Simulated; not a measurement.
**ZrCl+ (triplet): one geometry, many settings**

Aim: run ZrCl+ (triplet) at one geometry under a spread of methods and options, and see what each costs and gives.

The runs use an electronic-structure code, Gaussian basis; the settings change from run to run.

16 further runs of the same task are left out: 7 for a known fault of the program, 1 that didn't finish, 8 set aside as unsound or not needed.

## (1) What is computed

The geometry is a PBE0/def2-TZVP stationary point (not a proven minimum). No spin-orbit coupling is included. Elements past krypton take def2 core potentials.

2 atoms, charge 1, spin multiplicity 3.

Atoms are counted from 1 here; the program's logs count them from 0.

Bond lengths: Zr1–Cl2 2.227 Å.

## (2) BCCD(T) on ROHF/def2-SVP

Contents of in.yaml:

```yaml
crystal:
  periodic: [false, false, false]
  atoms:
    - {symbol: Zr, position_ang: [0.000000, 0.000000, 0.000000]}
    - {symbol: Cl, position_ang: [0.000000, 0.000000, 2.227000]}
basis:
  gaussian: {orbitals: def2-SVP}
total_charge: 1
magnetization: {spin_polarized: false, initial_magnetization: 2}
correlation: {method: bccd_t, electrons: outside_noble_gas}
scf: {omitted_lower_state_checks: [cluster_reference]}
```

The run is started by

```sh
dft run in.yaml --threads 1 --pin off --events-out ev --progress --plain --max-ram 2393MiB
```

What it wrote, cut to the lines that bear on the results:

```text
Functional definition: HF
  name "HF"
  cite "Fock, Z. Phys. 61, 126 (1930) doi:10.1007/BF01340294"
  parent pbe
[...]
488 factors; integrals over basis functions are off by at most 1.2e-3 eV
[...]
mean field -13759.84278530 eV, -505.6648956033 hartree, gradient 1.3e-6 eV, S^2 2.000000; 25 other end points of the search recorded, 0 dependent functions left out
9 core orbitals not correlated: weight in the atoms' cores, before any rotation towards them, 0.988 or more for the frozen orbitals, at most 0.010 for the correlated occupied ones
reference -13759.84278530 eV, -505.6648956033 hartree; 6, 4 occupied and 34, 36 virtual orbitals, 488 factors
second order -4.54897118 eV of doubles, -0.01146860 eV of singles
cycle   1  -4.77794603 eV  change   -2.2e-1 eV  update   8.0e-2
[...]
cycle  13  -4.93442529 eV  change   -1.9e-7 eV  update   5.7e-6
perturbative correction -0.20847394 eV, -0.0076612761 hartree
Total energy: -13764.98568453 eV, -505.8538936641 hartree
Checks for a lower state left out: cluster_reference
```

Wall time 4.9 s (1 thread of Arm Neoverse V1, shared host).

From the report: correlation -5.1429 eV; largest double amplitude 0.03.

## (3) MP2 on ROHF/def2-SVP

Edit in.yaml of step 2 so:

```diff
@@ -9,3 +9,3 @@
 magnetization: {spin_polarized: false, initial_magnetization: 2}
-correlation: {method: bccd_t, electrons: outside_noble_gas}
-scf: {omitted_lower_state_checks: [cluster_reference]}
+correlation: {method: mp2, electrons: all}
+output: {forces: true}
```

Launched as before.

What it wrote, cut to the lines that bear on the results:

```text
Functional definition: HF
  name "HF"
  cite "Fock, Z. Phys. 61, 126 (1930) doi:10.1007/BF01340294"
  parent pbe
[...]
488 factors; integrals over basis functions are off by at most 1.2e-3 eV
[...]
mean field -13759.84278530 eV, -505.6648956033 hartree, gradient 1.3e-6 eV, S^2 2.000000; 25 other end points of the search recorded, 0 dependent functions left out
[...]
reference -13759.84278530 eV, -505.6648956033 hartree; 15, 13 occupied and 34, 36 virtual orbitals, 488 factors
second order -8.24116507 eV of doubles, -0.07554284 eV of singles
[...]
Total energy: -13768.15949321 eV, -505.9705289816 hartree
Atom 0 at     0.000000     0.000000     0.000000 Å, force    -0.000000    -0.000000     0.142283 eV/Å
Atom 1 at     0.000000     0.000000     2.227000 Å, force     0.000000     0.000000    -0.142283 eV/Å
Dipole moment:    -0.000000     0.000000    -1.184047 e Å
```

Run time: 7.5 s. Hardware: 1 thread of Arm Neoverse V1, shared host.

## (4) MP2 on UHF/def2-SVP

Edit in.yaml of step 3 so:

```diff
@@ -8,4 +8,7 @@
 total_charge: 1
-magnetization: {spin_polarized: false, initial_magnetization: 2}
+magnetization: {spin_polarized: true, initial_magnetization: 2}
+hamiltonian: {pseudopotentials: {relativity: scalar}}
 correlation: {method: mp2, electrons: all}
+accuracy: high
+scf: {lower_state_search: off}
 output: {forces: true}
```

Launched as before.

What it wrote, cut to the lines that bear on the results:

```text
Functional definition: HF
  name "HF"
  cite "Fock, Z. Phys. 61, 126 (1930) doi:10.1007/BF01340294"
  parent pbe
[...]
905 factors; integrals over basis functions are off by at most 4.0e-9 eV
[...]
mean field -13793.92839087 eV, -506.9175185041 hartree, gradient 7.1e-9 eV, S^2 2.010273; 0 other end points of the search recorded, 0 dependent functions left out
reference -13793.92839087 eV, -506.9175185041 hartree; 15, 13 occupied and 34, 36 virtual orbitals, 905 factors
second order -8.17929070 eV of doubles, -0.00000000 eV of singles
[...]
Total energy: -13802.10768157 eV, -507.2181018933 hartree
Relativity: scalar
Atom 0 at     0.000000     0.000000     0.000000 Å, force     0.000000    -0.000000     0.181255 eV/Å
Atom 1 at     0.000000     0.000000     2.227000 Å, force    -0.000000     0.000000    -0.181255 eV/Å
Dipole moment:     0.000000     0.000000    -1.181444 e Å
Checks for a lower state left out: starts, cluster_reference, orbital_swaps, neighbouring_geometries, increment
```

It took 2.6 s on 1 thread of Arm Neoverse V1, shared host.

From the report: ⟨S²⟩ of the determinant 2.010 (pure triplet: 2.00).

## (5) CCSD(T)/def2-mTZVP

Contents of in.yaml:

```yaml
crystal:
  periodic: [false, false, false]
  atoms:
    - {symbol: Zr, position_ang: [0.000000, 0.000000, 0.000000]}
    - {symbol: Cl, position_ang: [0.000000, 0.000000, 2.227000]}
basis:
  gaussian: {orbitals: def2-mTZVP, point_charges: [{charge: 0.50, position_ang: [2.800, 0.657, 0.963]}]}
total_charge: 1
magnetization: {spin_polarized: true, initial_magnetization: 2}
hamiltonian: {xc: {name: r2SCAN}, pseudopotentials: {relativity: none}}
correlation: {method: ccsd_t, electrons: outside_noble_gas}
```

Same command.

What it wrote, cut to the lines that bear on the results:

```text
Functional definition: r2SCAN
  name "r2SCAN"
  cite "Furness, Kaplan, Ning, Perdew & Sun, J. Phys. Chem. Lett. 11, 8208 (2020) doi:10.1021/acs.jpclett.0c02405"
  cite "Furness, Kaplan, Ning, Perdew & Sun, J. Phys. Chem. Lett. 11, 9248 (2020) doi:10.1021/acs.jpclett.0c03077"
  parent r2scan
[...]
574 factors; integrals over basis functions are off by at most 2.3e-4 eV
[...]
mean field -13793.35369157 eV, -506.8963986942 hartree, gradient 2.2e-6 eV, S^2 2.009260; 10 other end points of the search recorded, 0 dependent functions left out
9 core orbitals not correlated: weight in the atoms' cores, before any rotation towards them, 0.984 or more for the frozen orbitals, at most 0.014 for the correlated occupied ones
reference -13761.64821357 eV, -505.7312438684 hartree; 6, 4 occupied and 40, 42 virtual orbitals, 574 factors
second order -5.02025304 eV of doubles, -0.36937841 eV of singles
cycle   1  -5.03856346 eV  change    3.1e-1 eV  update   1.2e-1
[...]
cycle  28  -5.31183982 eV  change    6.7e-7 eV  update   1.2e-5
perturbative correction -0.24090108 eV, -0.0088529515 hartree
Total energy: -13767.20095447 eV, -505.9353033326 hartree
```

It took 34 s on 1 thread of Arm Neoverse V1, shared host.

From the report: ⟨S²⟩ of the determinant 2.009 (pure triplet: 2.00); correlation -5.5527 eV; T1 0.026; largest double amplitude 0.04. The orbitals are Kohn-Sham ones, so correlation energy and T1 don't compare with those on Hartree-Fock orbitals.

## (6) CCSD(T) on ROHF/def2-SVP

Contents of in.yaml:

```yaml
crystal:
  periodic: [false, false, false]
  atoms:
    - {symbol: Zr, position_ang: [0.000000, 0.000000, 0.000000]}
    - {symbol: Cl, position_ang: [0.000000, 0.000000, 2.227000]}
basis:
  gaussian: {orbitals: def2-SVP, point_charges: [{charge: 0.50, position_ang: [2.992, -0.707, -0.226]}]}
total_charge: 1
magnetization: {spin_polarized: false, initial_magnetization: 2}
correlation: {method: ccsd_t, electrons: valence, diis_vectors: 4}
output: {forces: true}
```

Same command.

What it wrote, cut to the lines that bear on the results:

```text
Functional definition: HF
  name "HF"
  cite "Fock, Z. Phys. 61, 126 (1930) doi:10.1007/BF01340294"
  parent pbe
[...]
488 factors; integrals over basis functions are off by at most 1.2e-3 eV
[...]
mean field -13757.72948716 eV, -505.5872333290 hartree, gradient 2.4e-6 eV, S^2 2.000000; 21 other end points of the search recorded, 0 dependent functions left out
[...]
determinant -13757.72948716 eV, -505.5872333290 hartree, with singles and doubles -13766.31151617 eV, -505.9026170780 hartree
determinant -13757.68480199 eV, -505.5855911793 hartree, with singles and doubles -13766.28212831 eV, -505.9015370942 hartree
determinant -13757.11822735 eV, -505.5647699455 hartree, with singles and doubles -13765.51935961 eV, -505.8735058615 hartree
determinant -13757.01377012 eV, -505.5609312132 hartree, with singles and doubles -13765.36901917 eV, -505.8679809524 hartree
[...]
determinant -13757.68480199 eV, -505.5855911793 hartree, with singles and doubles -13766.28538784 eV, -505.9016568799 hartree
5 core orbitals not correlated: weight in the atoms' cores, before any rotation towards them, 1.000 or more for the frozen orbitals, at most 0.000 for the correlated occupied ones
reference -13757.72948716 eV, -505.5872333290 hartree; 10, 8 occupied and 34, 36 virtual orbitals, 488 factors
second order -8.04986306 eV of doubles, -0.06923198 eV of singles
cycle   1  -8.58525942 eV  change   -9.9e-7 eV  update   5.6e-6
[...]
cycle  22  -8.58525678 eV  change  -7.0e-10 eV  update   2.1e-8
perturbative correction -0.30208395 eV, -0.0111013804 hartree
[...]
the multipliers restart with 30 DIIS vectors
Total energy: -13766.61682788 eV, -505.9138370767 hartree
Atom 0 at     0.000000     0.000000     0.000000 Å, force    -0.533673     0.126105    -0.183230 eV/Å
Atom 1 at     0.000000     0.000000     2.227000 Å, force     0.124332    -0.029379     0.121607 eV/Å
Dipole moment:    -0.463448     0.109511    -1.021353 e Å
```

Run time: 78 s. Hardware: 1 thread of Arm Neoverse V1, shared host; peak memory 0.25 GiB.

From the report: correlation -8.8873 eV; T1 0.027; largest double amplitude 0.03.

## (7) All runs side by side

| level | correlated | functions | energy (eV) | time |
| --- | --- | --- | --- | --- |
| BCCD(T) on ROHF/def2-SVP | outside noble gas | 49 | -13764.9857 | 4.9 s |
| MP2 on ROHF/def2-SVP | all | 49 | -13768.1595 | 7.5 s |
| MP2 on UHF/def2-SVP (relativity set) | all | 49 | -13802.1077 | 2.6 s |
| CCSD(T)/def2-mTZVP (beside a point charge, on r2SCAN orbitals) | outside noble gas | 55 | -13767.2010 | 34 s |
| CCSD(T) on ROHF/def2-SVP (beside a point charge) | valence | 49 | -13766.6168 | 78 s |

## (8) Summary of results

| quantity | value |
| --- | --- |
| runs | 5 |
| quickest | MP2 on UHF/def2-SVP (relativity set), 2.6 s |
| slowest | CCSD(T) on ROHF/def2-SVP (beside a point charge), 78 s |

Total energies in different bases, with other cores or another treatment of relativity can't be set against each other. CCSD(T) on ROHF/def2-SVP (beside a point charge) took 29 times as long as MP2 on UHF/def2-SVP (relativity set); the jobs differ in more than the method.
